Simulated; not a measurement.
# AlGaH (quartet): one geometry, many settings at scale of all distances = 0.876, part 2 of 2

Gaussian basis; the settings change from run to run. Earlier steps stand in the parts before.

**9. MRCISD+Q(3,7)/6-31G**

in.yaml

```yaml
crystal:
  periodic: [false, false, false]
  atoms:
    - {symbol: Al, position_ang: [0.000000, 0.000000, 1.803246]}
    - {symbol: Ga, position_ang: [0.000000, 0.000000, -0.218912]}
    - {symbol: H, position_ang: [0.000000, 0.000000, -1.584334]}
basis:
  gaussian: {orbitals: 6-31G}
magnetization: {spin_polarized: false, initial_magnetization: 3}
correlation: {method: fic_mrcisd_q, electrons: outside_noble_gas, active_space: {window: {electrons: 3, orbitals: 7}, states: [{multiplicity: 4, weights: [0.5, 1]}]}}
```

Launch:

```sh
$ dft run in.yaml --threads 1 --pin off --events-out ev --progress --plain --max-ram 2393MiB
```

Output:

```text
Functional definition: HF
  name "HF"
  cite "Fock, Z. Phys. 61, 126 (1930) doi:10.1007/BF01340294"
  parent pbe
  exchange = exact_x
  correlation = 0
733 factors; integrals over basis functions are off by at most 1.7e-7 eV
mean field evaluation 1: about -58919.2127 eV, gradient 8.1e0 eV
mean field evaluation 2: about -58919.2629 eV, gradient 8.2e0 eV
mean field evaluation 4: about -58920.1818 eV, gradient 2.0e0 eV
mean field evaluation 8: about -58920.2591 eV, gradient 3.0e-1 eV
mean field evaluation 16: about -58920.2624 eV, gradient 1.5e-6 eV
mean field -58920.26241947 eV, -2165.2797063271 hartree, gradient 1.5e-6 eV, S^2 3.750000; 0 other end points of the search recorded, 0 dependent functions left out
reference -58920.26241947 eV, -2165.2797063271 hartree; 24, 21 occupied and 20, 23 virtual orbitals, 733 factors
state -58920.45723240 eV, -2165.2868655705 hartree
state -58917.39068188 eV, -2165.1741719174 hartree
contracted CI cycle   1: correlation 0.00000000 eV, 0.0000000000 hartree, residual 7.33e0 eV
contracted CI cycle   2: correlation -1.37114437 eV, -0.0503886263 hartree, residual 1.44e0 eV
contracted CI cycle   3: correlation -1.43089954 eV, -0.0525845883 hartree, residual 4.01e-1 eV
contracted CI cycle   4: correlation -1.43564169 eV, -0.0527588588 hartree, residual 1.22e-1 eV
contracted CI cycle   5: correlation -1.43616820 eV, -0.0527782078 hartree, residual 4.36e-2 eV
contracted CI cycle   6: correlation -1.43622672 eV, -0.0527803585 hartree, residual 1.36e-2 eV
contracted CI cycle   7: correlation -1.43623235 eV, -0.0527805653 hartree, residual 4.29e-3 eV
contracted CI cycle   8: correlation -1.43623289 eV, -0.0527805851 hartree, residual 1.36e-3 eV
contracted CI cycle   9: correlation -1.43623294 eV, -0.0527805870 hartree, residual 4.04e-4 eV
state -58920.45723240 eV, -2165.2868655705 hartree; corrected -58921.97823563 eV, -2165.3427614082 hartree
contracted CI cycle   1: correlation 0.00000000 eV, 0.0000000000 hartree, residual 7.15e0 eV
contracted CI cycle   2: correlation -1.26838712 eV, -0.0466123669 hartree, residual 1.40e0 eV
contracted CI cycle   3: correlation -1.32009554 eV, -0.0485126162 hartree, residual 3.70e-1 eV
contracted CI cycle   4: correlation -1.32343435 eV, -0.0486353155 hartree, residual 9.89e-2 eV
contracted CI cycle   5: correlation -1.32372566 eV, -0.0486460208 hartree, residual 2.98e-2 eV
contracted CI cycle   6: correlation -1.32374982 eV, -0.0486469085 hartree, residual 8.84e-3 eV
contracted CI cycle   7: correlation -1.32375206 eV, -0.0486469909 hartree, residual 2.84e-3 eV
contracted CI cycle   8: correlation -1.32375228 eV, -0.0486469992 hartree, residual 8.92e-4 eV
state -58917.39068188 eV, -2165.1741719174 hartree; corrected -58918.78106848 eV, -2165.2252676823 hartree
Total energy: -58919.84679086 eV, -2165.2644322576 hartree
```

It took 4.9 s on 1 thread of Arm Neoverse V2, shared host.

From the report: 20 determinants; active occupations (of the averaged states) 1.00, 0.70, 0.62, 0.38, 0.30, 0.00, 0.00.

**10. NEVPT2(11,7)/STO-3G**

in.yaml

```yaml
crystal:
  periodic: [false, false, false]
  atoms:
    - {symbol: Al, position_ang: [0.000000, 0.000000, 1.803246]}
    - {symbol: Ga, position_ang: [0.000000, 0.000000, -0.218912]}
    - {symbol: H, position_ang: [0.000000, 0.000000, -1.584334]}
basis:
  gaussian: {orbitals: STO-3G}
magnetization: {spin_polarized: false, initial_magnetization: 3}
correlation: {method: sc_nevpt2, electrons: valence, active_space: {window: {electrons: 11, orbitals: 7}}}
accuracy: high
```

Launched as before.

Output:

```text
Functional definition: HF
  name "HF"
  cite "Fock, Z. Phys. 61, 126 (1930) doi:10.1007/BF01340294"
  parent pbe
  exchange = exact_x
  correlation = 0
406 factors; integrals over basis functions are off by at most 9.5e-9 eV
mean field evaluation 1: about -58241.5781 eV, gradient 1.2e1 eV
mean field evaluation 2: about -58241.5982 eV, gradient 1.2e1 eV
mean field evaluation 4: about -58242.8854 eV, gradient 1.8e0 eV
mean field evaluation 8: about -58242.9433 eV, gradient 7.5e-2 eV
mean field evaluation 16: about -58242.9477 eV, gradient 2.4e-3 eV
mean field evaluation 32: about -58245.4063 eV, gradient 5.0e-1 eV
mean field evaluation 64: about -58245.2633 eV, gradient 5.8e-9 eV
mean field evaluation 96: about -58245.2669 eV, gradient 7.8e-2 eV
mean field evaluation 128: about -58245.2408 eV, gradient 1.5e0 eV
mean field evaluation 160: about -58244.2284 eV, gradient 4.1e0 eV
mean field evaluation 192: about -58245.1872 eV, gradient 3.6e0 eV
mean field evaluation 224: about -58242.1898 eV, gradient 1.2e1 eV
mean field -58245.40608217 eV, -2140.4791933655 hartree, gradient 4.4e-8 eV, S^2 3.750000; 23 other end points of the search recorded, 0 dependent functions left out
reference -58245.40608217 eV, -2140.4791933655 hartree; 24, 21 occupied and 4, 7 virtual orbitals, 406 factors
state -58245.41150272 eV, -2140.4793925671 hartree
state -58245.41150272 eV, -2140.4793925671 hartree; corrected -58246.39483172 eV, -2140.5155292412 hartree
state -58245.29255067 eV, -2140.4750211599 hartree
state -58245.29255067 eV, -2140.4750211599 hartree; corrected -58246.33069854 eV, -2140.5131723902 hartree
state -58245.41150272 eV, -2140.4793925671 hartree; corrected -58246.39483172 eV, -2140.5155292412 hartree
WARN: 1 active orbitals are nearly empty or full. The corrections depend on them more than the energy does, and are more stable in an active space without them
Total energy: -58246.39483172 eV, -2140.5155292412 hartree
```

It took 14 s on 1 thread of Arm Neoverse V2, shared host.

From the report: 8 determinants; active occupations 2.00, 2.00, 2.00, 2.00, 1.00, 1.00, 1.00. The report marks this result as in doubt.

**11. The runs in one table**

Where basis and cores are those of an earlier FCI/6-31G run (-58921.9813 eV), and the state is the same kind, the miss against it is given. † marks a result that the program doubts.

```
                                       level         correlated  functions  energy (eV)  from FCI (meV)    time
                        CASSCF(7,6)/def2-SVP                            55  -58921.3681                   2.6 s
                            CASCI(5,7)/6-31G                            44  -58920.4504          1530.9  0.69 s
                      CCSDT(Q) on UHF/6-31G*  outside noble gas         56  -58924.6145                     8 s
                         BCCD on UHF/cc-pVDZ  outside noble gas         50  -58931.9058                   1.4 s
                     BCCD on ROHF/def2-mTZVP  outside noble gas         61  -58932.4614                   1.9 s
                           MP2 on ROHF/6-31G  outside noble gas         44  -58921.4561           525.2  0.42 s
                      CCSD(T) on ROHF/STO-3G            valence         28  -58247.0995                     8 s
MRCISD+Q(3,7)/6-31G (mean of several states)  outside noble gas         44  -58919.8468                   4.9 s
                       NEVPT2(11,7)/STO-3G †            valence         28  -58246.3948                    14 s
```

**12. Results**

What follows sums up all 2 parts.

| quantity | value |
| --- | --- |
| runs | 9 |
| quickest | MP2 on ROHF/6-31G, 0.42 s |
| slowest | NEVPT2(11,7)/STO-3G †, 14 s |

What this shows: Total energies in different bases, with other cores or another treatment of relativity can't be set against each other. NEVPT2(11,7)/STO-3G † took 32 times as long as MP2 on ROHF/6-31G; the jobs differ in more than the method. Hartree-Fock, CASSCF and CASCI lack dynamic correlation by design.
